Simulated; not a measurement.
**Cu₃Sb: a normal mode against strain**

How does the energy of Cu₃Sb (Fm-3m, No. 225; 4 atoms in the cell) change over two coordinates at once? A grid of runs gives the map.

Computed with an electronic-structure code (DFT PBE, scalar-relativistic, plane waves, PAW, unless a step's input says otherwise).

1 further run of the same task is left out (set aside as unsound or not needed).

### 1 Starting point

Symmetry: Fm-3m, No. 225, cubic system. Conventional cell: a = 6.249 Å, b = 6.249 Å, c = 6.249 Å, α = 90.00°, β = 90.00°, γ = 90.00°. Cu (site symmetry m-3m) has 8 Cu at 2.71 Å as nearest neighbours. Around Cu (site symmetry -43m) lie 4 Cu at 2.71 Å and 4 Sb at 2.71 Å. Sb (site symmetry m-3m) has 8 Cu at 2.71 Å as nearest neighbours.

Coordinates:

```
Cu Sb
1.0
     0.00000    3.12451    3.12451
     3.12451    0.00000    3.12451
     3.12451    3.12451    0.00000
Cu Sb
3 1
Cartesian
  3.1245 3.1245 3.1245
  1.5623 1.5623 1.5623
  4.6868 4.6868 4.6868
  0.0000 0.0000 0.0000
```

It goes back to an entry of the Materials Project, which need not be the stable form.

This cell was relaxed beforehand with the same method: volume 15.25 Å³/atom, gap on the mesh none (metal).

### 2 Setting up the map

The energy is mapped over a normal mode and a strain (zone-centre modes of the cell shown) (x along [1 0 0], y along [0 1 0], z along [0 0 1] of the conventional cell).

- amplitude of mode 4 (70 cm⁻¹), largest displacement in the unstrained cell: 5 values from −0.595 to 0.595 Å
- strain +e along z and -e/2 along x and y: 5 values from −7.0 to 7.0 %

Nothing else is relaxed (the pattern is fixed in fractional coordinates). Energies count from the relaxed high-symmetry cell. Points are written as (first, second).

The modes come from a phonon run on the reference cell, made beforehand.

The patterns, per unit of each coordinate (Å):

| atom | x1 | y1 | z1 |
| --- | --- | --- | --- |
| Cu1 | 1.000 | 0.000 | 0.000 |
| Cu2 | -0.013 | 0.000 | 0.000 |
| Cu3 | -0.013 | 0.000 | 0.000 |
| Sb4 | -0.508 | 0.000 | 0.000 |

Of the runs on the grid, 8 are shown in the steps below; the others differ only in the two coordinates.

### 3 Grid point (0.000 Å, 7.0 %)

File input.yaml:

```yaml
crystal:
  lattice:
    - [0.0, 3.0151555934, 3.3432295181]
    - [3.0151555934, 0.0, 3.3432295181]
    - [3.0151555934, 3.0151555934, 0.0]
  atoms:
    - { symbol: Cu, position: [0.5, 0.5, 0.5] }
    - { symbol: Cu, position: [0.25, 0.25, 0.25] }
    - { symbol: Cu, position: [0.75, 0.75, 0.75] }
    - { symbol: Sb, position: [0.0, 0.0, 0.0] }
basis:
  ecutwfc: 520.0
kpoints:
  mp_grid: { grid: [12, 12, 12] }
hamiltonian:
  xc: pbe
scf:
  occupations: { method: gaussian, width: 0.15 }
output:
  forces: true
  stress: true
  eigenvalues: true
```

Command:

```sh
dft run input.yaml --threads 2 --pin off --max-ram 4096MiB --backend cpu --events-out ev --progress --plain --runs-dir out
```

The log of the run, cut to the lines that bear on the results:

```text
Warning: RAYON_NUM_THREADS=2 ignored (pool sized by the plan → 2); use --threads N
[...]
Pseudopotentials: kind: paw
Pseudopotential: Cu, paw, valence charge 19, recommended cutoff 420 eV (normal), Cu.paw
Pseudopotential: Sb, paw, valence charge 15, recommended cutoff 420 eV (normal), Sb.paw
Functional definition: PBE
[...]
Crystal: 4 atoms, lattice volume = 60.788 Å³
Basis set: ecut = 520 eV, 1637 PW (Γ), exchange–correlation on 72×72×64 points (8 copies of the dense FFT grid, shifted against one another)
Bands: 44, of which v1, the nominal top of the filled ones, is band 36 counted from 1 (35 counted from 0)
Symmetry: 16 space group operations
Space group: I4/mmm (ITA 139), of the structure as read, at distance tolerance 3.9e-5 Å
k-points: 163 of 1728
[...]
SCF iter   1: F=—  HF=-26359.347456 eV  |F-HF|=—  |Δ(HF+E_count)|=         —  Δρ=4.49e-3  dr2=9.48e-3  ethr=1.77e-3  ⟨swp⟩=6.5  Hψ=27479  notcnv=0  defer=34
[...]
SCF iter   8: F=-26359.346330 eV  HF=-26359.346330 eV  |F-HF|=1.33e-8  |Δ(HF+E_count)|=   2.89e-8  Δρ=6.02e-6  dr2=2.18e-8  ethr=1.39e-10  ⟨swp⟩=7.8  Hψ=29668  notcnv=0
[...]
SCF converged after 8 iterations
Free energy (F): -26359.346330 eV
[...]
E sigma→0 (E₀):  -26359.339322 eV
Entropy (-TS):   -0.014015 eV (-3.504 meV/atom)
Fermi energy:    15.620372 eV
[...]
--- Forces (eV/Å), atoms counted from 1 ---
  atom   1  Cu     0.00000000    -0.00000000    -0.00000000
  atom   2  Cu    -0.00000000     0.00000000     0.00000000
  atom   3  Cu     0.00000000     0.00000000    -0.00000000
  atom   4  Sb     0.00000000     0.00000000     0.00000000
[...]
--- Stress (GPa, compression-positive) ---
       -0.891122      -0.000000      -0.000000
       -0.000000      -0.891122      -0.000000
       -0.000000      -0.000000       2.128148
  P = ⅓ Tr σ = 0.1153 GPa (1.153 kbar)
--- Band table (eV; the first three rows and the last of 163) ---
[...]
```

Wall time 15 s (2 threads of Arm Neoverse V2, shared host); peak memory 0.66 GiB.

That is −0.045 eV from the zero.

### 4 The run at (0.000 Å, −7.0 %)

input.yaml, as its differences from that of step 3:

```diff
@@ -2,5 +2,5 @@
   lattice:
-    - [0.0, 3.0151555934, 3.3432295181]
-    - [3.0151555934, 0.0, 3.3432295181]
-    - [3.0151555934, 3.0151555934, 0.0]
+    - [0.0, 3.2338715432, 2.9057976185]
+    - [3.2338715432, 0.0, 2.9057976185]
+    - [3.2338715432, 3.2338715432, 0.0]
   atoms:
```

Command:

```sh
dft run input.yaml --threads 2 --pin off --max-ram 4096MiB --backend cpu --events-out ev --progress --plain --runs-dir out
```

The log of the run, cut to the lines that bear on the results:

```text
[...]
SCF converged after 8 iterations
Free energy (F): -26359.354969 eV
[...]
E sigma→0 (E₀):  -26359.348207 eV
Entropy (-TS):   -0.013524 eV (-3.381 meV/atom)
Fermi energy:    15.612832 eV
[...]
--- Forces (eV/Å), atoms counted from 1 ---
  atom   1  Cu     0.00000000    -0.00000000    -0.00000000
  atom   2  Cu     0.00000000     0.00000000     0.00000000
  atom   3  Cu    -0.00000000     0.00000000     0.00000000
  atom   4  Sb     0.00000000     0.00000000     0.00000000
[...]
--- Stress (GPa, compression-positive) ---
        1.311965       0.000000       0.000000
        0.000000       1.311965       0.000000
        0.000000       0.000000      -2.172902
  P = ⅓ Tr σ = 0.1503 GPa (1.503 kbar)
--- Band table (eV; the first three rows and the last of 163) ---
[...]
```

Wall time 15 s (2 threads of Arm Neoverse V2, shared host); peak memory 0.66 GiB.

Energy on the map's scale: −0.05 eV.

### 5 Grid point (0.000 Å, 3.5 %)

input.yaml, as its differences from that of step 4:

```diff
@@ -2,5 +2,5 @@
   lattice:
-    - [0.0, 3.2338715432, 2.9057976185]
-    - [3.2338715432, 0.0, 2.9057976185]
-    - [3.2338715432, 3.2338715432, 0.0]
+    - [0.0, 3.0698345809, 3.2338715432]
+    - [3.0698345809, 0.0, 3.2338715432]
+    - [3.0698345809, 3.0698345809, 0.0]
   atoms:
```

Command:

```sh
dft run input.yaml --threads 2 --pin off --max-ram 4096MiB --backend cpu --events-out ev --progress --plain --runs-dir out
```

The log of the run, cut to the lines that bear on the results:

```text
[...]
SCF converged after 8 iterations
Free energy (F): -26359.313994 eV
[...]
E sigma→0 (E₀):  -26359.307195 eV
Entropy (-TS):   -0.013598 eV (-3.400 meV/atom)
Fermi energy:    15.619356 eV
[...]
--- Forces (eV/Å), atoms counted from 1 ---
  atom   1  Cu     0.00000000     0.00000000     0.00000000
  atom   2  Cu    -0.00000000     0.00000000     0.00000000
  atom   3  Cu     0.00000000     0.00000000     0.00000000
  atom   4  Sb    -0.00000000     0.00000000     0.00000000
[...]
--- Stress (GPa, compression-positive) ---
       -0.607353       0.000000       0.000000
        0.000000      -0.607353       0.000000
        0.000000      -0.000000       1.287710
  P = ⅓ Tr σ = 0.0243 GPa (0.243 kbar)
--- Band table (eV; the first three rows and the last of 163) ---
[...]
```

Wall time 15 s (2 threads of Arm Neoverse V2, shared host); peak memory 0.67 GiB.

On the map this point reads −0.013 eV.

### 6 The run at (−0.297 Å, 0.0 %)

File input.yaml:

```yaml
crystal:
  lattice:
    - [0.0, 3.1245135683, 3.1245135683]
    - [3.1245135683, 0.0, 3.1245135683]
    - [3.1245135683, 3.1245135683, 0.0]
  atoms:
    - { symbol: Cu, position: [0.5476074105, 0.4523925895, 0.4523925895] }
    - { symbol: Cu, position: [0.2493743993, 0.2506256007, 0.2506256007] }
    - { symbol: Cu, position: [0.7493743993, 0.7506256007, 0.7506256007] }
    - { symbol: Sb, position: [-0.0241930985, 0.0241930985, 0.0241930985] }
basis:
  ecutwfc: 520.0
kpoints:
  mp_grid: { grid: [12, 12, 12] }
hamiltonian:
  xc: pbe
scf:
  occupations: { method: gaussian, width: 0.15 }
output:
  forces: true
  stress: true
  eigenvalues: true
```

Command:

```sh
dft run input.yaml --threads 2 --pin off --max-ram 4096MiB --backend cpu --events-out ev --progress --plain --runs-dir out
```

The log of the run, cut to the lines that bear on the results:

```text
[...]
SCF converged after 8 iterations
Free energy (F): -26359.180745 eV
[...]
E sigma→0 (E₀):  -26359.174631 eV
Entropy (-TS):   -0.012227 eV (-3.057 meV/atom)
Fermi energy:    15.584166 eV
[...]
--- Forces (eV/Å), atoms counted from 1 ---
  atom   1  Cu     0.71551097    -0.00000000     0.00000000
  atom   2  Cu     0.02208855     0.00000000     0.00000000
  atom   3  Cu     0.02208855     0.00000000    -0.00000000
  atom   4  Sb    -0.75973316     0.00000000     0.00000000
[...]
--- Stress (GPa, compression-positive) ---
        3.669113      -0.000000      -0.000000
       -0.000000       2.318740       0.000000
        0.000000       0.000000       2.318740
  P = ⅓ Tr σ = 2.7689 GPa (27.689 kbar)
--- Band table (eV; the first three rows and the last of 163) ---
[...]
```

It took 26 s on 2 threads of Arm Neoverse V2, shared host; peak memory 0.65 GiB.

Energy on the map's scale: 0.12 eV.

### 7 Grid point (−0.297 Å, −7.0 %)

input.yaml, as its differences from that of step 6:

```diff
@@ -2,5 +2,5 @@
   lattice:
-    - [0.0, 3.1245135683, 3.1245135683]
-    - [3.1245135683, 0.0, 3.1245135683]
-    - [3.1245135683, 3.1245135683, 0.0]
+    - [0.0, 3.2338715432, 2.9057976185]
+    - [3.2338715432, 0.0, 2.9057976185]
+    - [3.2338715432, 3.2338715432, 0.0]
   atoms:
```

Command:

```sh
dft run input.yaml --threads 2 --pin off --max-ram 4096MiB --backend cpu --events-out ev --progress --plain --runs-dir out
```

The log of the run, cut to the lines that bear on the results:

```text
Warning: RAYON_NUM_THREADS=2 ignored (pool sized by the plan → 2); use --threads N
[...]
[... 4 set-up lines as earlier in the session ...]
[...]
Crystal: 4 atoms, lattice volume = 60.777 Å³
Basis set: ecut = 520 eV, 1651 PW (Γ), exchange–correlation on 72×72×72 points (8 copies of the dense FFT grid, shifted against one another)
Bands: 44, of which v1, the nominal top of the filled ones, is band 36 counted from 1 (35 counted from 0)
Symmetry: 4 space group operations
Space group: Fmm2 (ITA 42), of the structure as read, at distance tolerance 3.9e-5 Å
k-points: 280 of 1728 (time reversal used)
[...]
SCF iter   1: F=—  HF=-26359.248241 eV  |F-HF|=—  |Δ(HF+E_count)|=         —  Δρ=3.86e-3  dr2=6.68e-3  ethr=1.77e-3  ⟨swp⟩=6.4  Hψ=47140  notcnv=0  defer=55
[...]
SCF iter   8: F=-26359.247437 eV  HF=-26359.247437 eV  |F-HF|=1.10e-8  |Δ(HF+E_count)|=   9.63e-8  Δρ=6.93e-6  dr2=2.59e-8  ethr=1.39e-10  ⟨swp⟩=7.8  Hψ=51035  notcnv=0
[...]
SCF converged after 8 iterations
Free energy (F): -26359.247437 eV
[...]
E sigma→0 (E₀):  -26359.241626 eV
Entropy (-TS):   -0.011621 eV (-2.905 meV/atom)
Fermi energy:    15.605984 eV
[...]
--- Forces (eV/Å), atoms counted from 1 ---
  atom   1  Cu     0.61030626     0.00000000     0.00000000
  atom   2  Cu     0.01089630    -0.00000000     0.00000000
  atom   3  Cu     0.01089630     0.00000000     0.00000000
  atom   4  Sb    -0.63214951     0.00000000     0.00000000
[...]
--- Stress (GPa, compression-positive) ---
        3.954072       0.000000       0.000000
        0.000000       4.328817       0.000000
        0.000000       0.000000      -0.113722
  P = ⅓ Tr σ = 2.7231 GPa (27.231 kbar)
--- Band table (eV; the first three rows and the last of 280) ---
[...]
```

Wall time 41 s (2 threads of Arm Neoverse V2, shared host); peak memory 0.89 GiB.

Energy on the map's scale: 0.05 eV.

### 8 Grid point (0.000 Å, −3.5 %)

File input.yaml:

```yaml
crystal:
  lattice:
    - [0.0, 3.1791925557, 3.0151555934]
    - [3.1791925557, 0.0, 3.0151555934]
    - [3.1791925557, 3.1791925557, 0.0]
  atoms:
    - { symbol: Cu, position: [0.5, 0.5, 0.5] }
    - { symbol: Cu, position: [0.25, 0.25, 0.25] }
    - { symbol: Cu, position: [0.75, 0.75, 0.75] }
    - { symbol: Sb, position: [0.0, 0.0, 0.0] }
basis:
  ecutwfc: 520.0
kpoints:
  mp_grid: { grid: [12, 12, 12] }
hamiltonian:
  xc: pbe
scf:
  occupations: { method: gaussian, width: 0.15 }
output:
  forces: true
  stress: true
  eigenvalues: true
```

Command:

```sh
dft run input.yaml --threads 2 --pin off --max-ram 4096MiB --backend cpu --events-out ev --progress --plain --runs-dir out
```

The log of the run, cut to the lines that bear on the results:

```text
[...]
SCF converged after 8 iterations
Free energy (F): -26359.315339 eV
[...]
E sigma→0 (E₀):  -26359.308473 eV
Entropy (-TS):   -0.013732 eV (-3.433 meV/atom)
Fermi energy:    15.615785 eV
[...]
--- Forces (eV/Å), atoms counted from 1 ---
  atom   1  Cu     0.00000000    -0.00000000    -0.00000000
  atom   2  Cu     0.00000000     0.00000000     0.00000000
  atom   3  Cu    -0.00000000     0.00000000     0.00000000
  atom   4  Sb     0.00000000     0.00000000     0.00000000
[...]
--- Stress (GPa, compression-positive) ---
        0.727698       0.000000       0.000000
        0.000000       0.727698       0.000000
        0.000000       0.000000      -1.392292
  P = ⅓ Tr σ = 0.0210 GPa (0.210 kbar)
--- Band table (eV; the first three rows and the last of 163) ---
[...]
```

Run time: 14 s. Hardware: 2 threads of Arm Neoverse V2, shared host; peak memory 0.66 GiB.

That is −0.014 eV from the zero.

### 9 The run at (−0.297 Å, 3.5 %)

File input.yaml:

```yaml
crystal:
  lattice:
    - [0.0, 3.0698345809, 3.2338715432]
    - [3.0698345809, 0.0, 3.2338715432]
    - [3.0698345809, 3.0698345809, 0.0]
  atoms:
    - { symbol: Cu, position: [0.5476074105, 0.4523925895, 0.4523925895] }
    - { symbol: Cu, position: [0.2493743993, 0.2506256007, 0.2506256007] }
    - { symbol: Cu, position: [0.7493743993, 0.7506256007, 0.7506256007] }
    - { symbol: Sb, position: [-0.0241930985, 0.0241930985, 0.0241930985] }
basis:
  ecutwfc: 520.0
kpoints:
  mp_grid: { grid: [12, 12, 12] }
hamiltonian:
  xc: pbe
scf:
  occupations: { method: gaussian, width: 0.15 }
output:
  forces: true
  stress: true
  eigenvalues: true
```

Command:

```sh
dft run input.yaml --threads 2 --pin off --max-ram 4096MiB --backend cpu --events-out ev --progress --plain --runs-dir out
```

The log of the run, cut to the lines that bear on the results:

```text
[...]
SCF converged after 8 iterations
Free energy (F): -26359.182130 eV
[...]
E sigma→0 (E₀):  -26359.176234 eV
Entropy (-TS):   -0.011793 eV (-2.948 meV/atom)
Fermi energy:    15.587864 eV
[...]
--- Forces (eV/Å), atoms counted from 1 ---
  atom   1  Cu     0.79001929     0.00000000     0.00000000
  atom   2  Cu     0.03235509    -0.00000000     0.00000000
  atom   3  Cu     0.03235509     0.00000000     0.00000000
  atom   4  Sb    -0.85477675     0.00000000     0.00000000
[...]
--- Stress (GPa, compression-positive) ---
        3.772160       0.000000       0.000000
        0.000000       1.431608       0.000000
        0.000000       0.000000       3.504251
  P = ⅓ Tr σ = 2.9027 GPa (29.027 kbar)
--- Band table (eV; the first three rows and the last of 280) ---
[...]
```

Wall time 42 s (2 threads of Arm Neoverse V2, shared host); peak memory 0.9 GiB.

Energy on the map's scale: 0.12 eV.

### 10 The run at (−0.297 Å, −3.5 %)

input.yaml, as its differences from that of step 9:

```diff
@@ -2,5 +2,5 @@
   lattice:
-    - [0.0, 3.0698345809, 3.2338715432]
-    - [3.0698345809, 0.0, 3.2338715432]
-    - [3.0698345809, 3.0698345809, 0.0]
+    - [0.0, 3.1791925557, 3.0151555934]
+    - [3.1791925557, 0.0, 3.0151555934]
+    - [3.1791925557, 3.1791925557, 0.0]
   atoms:
```

Command:

```sh
dft run input.yaml --threads 2 --pin off --max-ram 4096MiB --backend cpu --events-out ev --progress --plain --runs-dir out
```

The log of the run, cut to the lines that bear on the results:

```text
Warning: RAYON_NUM_THREADS=2 ignored (pool sized by the plan → 2); use --threads N
[...]
[... 4 set-up lines as earlier in the session ...]
[...]
Crystal: 4 atoms, lattice volume = 60.950 Å³
Basis set: ecut = 520 eV, 1599 PW (Γ), exchange–correlation on 72×72×72 points (8 copies of the dense FFT grid, shifted against one another)
Bands: 44, of which v1, the nominal top of the filled ones, is band 36 counted from 1 (35 counted from 0)
[... 2 set-up lines as earlier in the session ...]
k-points: 280 of 1728 (time reversal used)
[...]
SCF iter   1: F=—  HF=-26359.202705 eV  |F-HF|=—  |Δ(HF+E_count)|=         —  Δρ=3.59e-3  dr2=5.86e-3  ethr=1.77e-3  ⟨swp⟩=6.4  Hψ=47222  notcnv=0  defer=66
[...]
SCF iter   8: F=-26359.202227 eV  HF=-26359.202227 eV  |F-HF|=7.35e-9  |Δ(HF+E_count)|=   5.56e-8  Δρ=5.81e-6  dr2=2.12e-8  ethr=1.39e-10  ⟨swp⟩=7.9  Hψ=51285  notcnv=0
[...]
SCF converged after 8 iterations
Free energy (F): -26359.202227 eV
[...]
E sigma→0 (E₀):  -26359.196473 eV
Entropy (-TS):   -0.011509 eV (-2.877 meV/atom)
Fermi energy:    15.596276 eV
[...]
--- Forces (eV/Å), atoms counted from 1 ---
  atom   1  Cu     0.66113648     0.00000000     0.00000000
  atom   2  Cu     0.01512110     0.00000000     0.00000000
  atom   3  Cu     0.01512110     0.00000000     0.00000000
  atom   4  Sb    -0.69142612     0.00000000     0.00000000
[...]
--- Stress (GPa, compression-positive) ---
        3.764239       0.000000       0.000000
        0.000000       3.368664       0.000000
        0.000000       0.000000       0.906301
  P = ⅓ Tr σ = 2.6797 GPa (26.797 kbar)
--- Band table (eV; the first three rows and the last of 280) ---
[...]
```

Run time: 41 s. Hardware: 2 threads of Arm Neoverse V2, shared host; peak memory 0.9 GiB.

That is 0.10 eV from the zero.

### 11 The map

15 points were computed, 10 more follow by symmetry. Energies in eV, from the relaxed high-symmetry cell:

```tsv
strain +e along z and -e/2 along x and y (%) ↓, amplitude of mode 4 (70 cm⁻¹), largest displacement in the unstrained cell (Å) →	−0.595	−0.297	0.000	0.297	0.595
7.0	1.30	0.10	−0.05	0.10	1.30
3.5	1.19	0.12	−0.01	0.12	1.19
0.0	1.08	0.12	0.00	0.12	1.08
−3.5	0.98	0.10	−0.01	0.10	0.98
−7.0	0.86	0.05	−0.05	0.05	0.86
```

On the same grid, pressure (GPa):

```tsv
strain +e along z and -e/2 along x and y (%) ↓, amplitude of mode 4 (70 cm⁻¹), largest displacement in the unstrained cell (Å) →	−0.595	−0.297	0.000	0.297	0.595
7.0	16.4	3.1	0.1	3.1	16.4
3.5	15.5	2.9	0.0	2.9	15.5
0.0	14.7	2.8	0.0	2.8	14.7
−3.5	14.1	2.7	0.0	2.7	14.1
−7.0	13.7	2.7	0.1	2.7	13.7
```

### 12 Results

| quantity | value |
| --- | --- |
| lowest point | (0.000 Å, −7.0 %), −0.05 eV |
| highest computed point | (−0.595 Å, 7.0 %), 1.36 eV above the lowest |
| pressure (GPa) | 0.0 at (0.000 Å, 0.0 %) to 16.4 at (−0.595 Å, 7.0 %); 0.1 at the lowest point |
| time for all points | 8.4 min on 2 threads, shared host |

What this shows: The lowest computed point is at (0.000 Å, −7.0 %), −0.05 eV from the relaxed high-symmetry cell. It lies at the edge of the scanned range, so the true minimum may lie outside. The highest computed point, (−0.595 Å, 7.0 %), lies 1.36 eV above the lowest. A rigid map gives upper bounds: relaxing the other coordinates can only lower a point. The runs treat Sb without spin-orbit coupling.
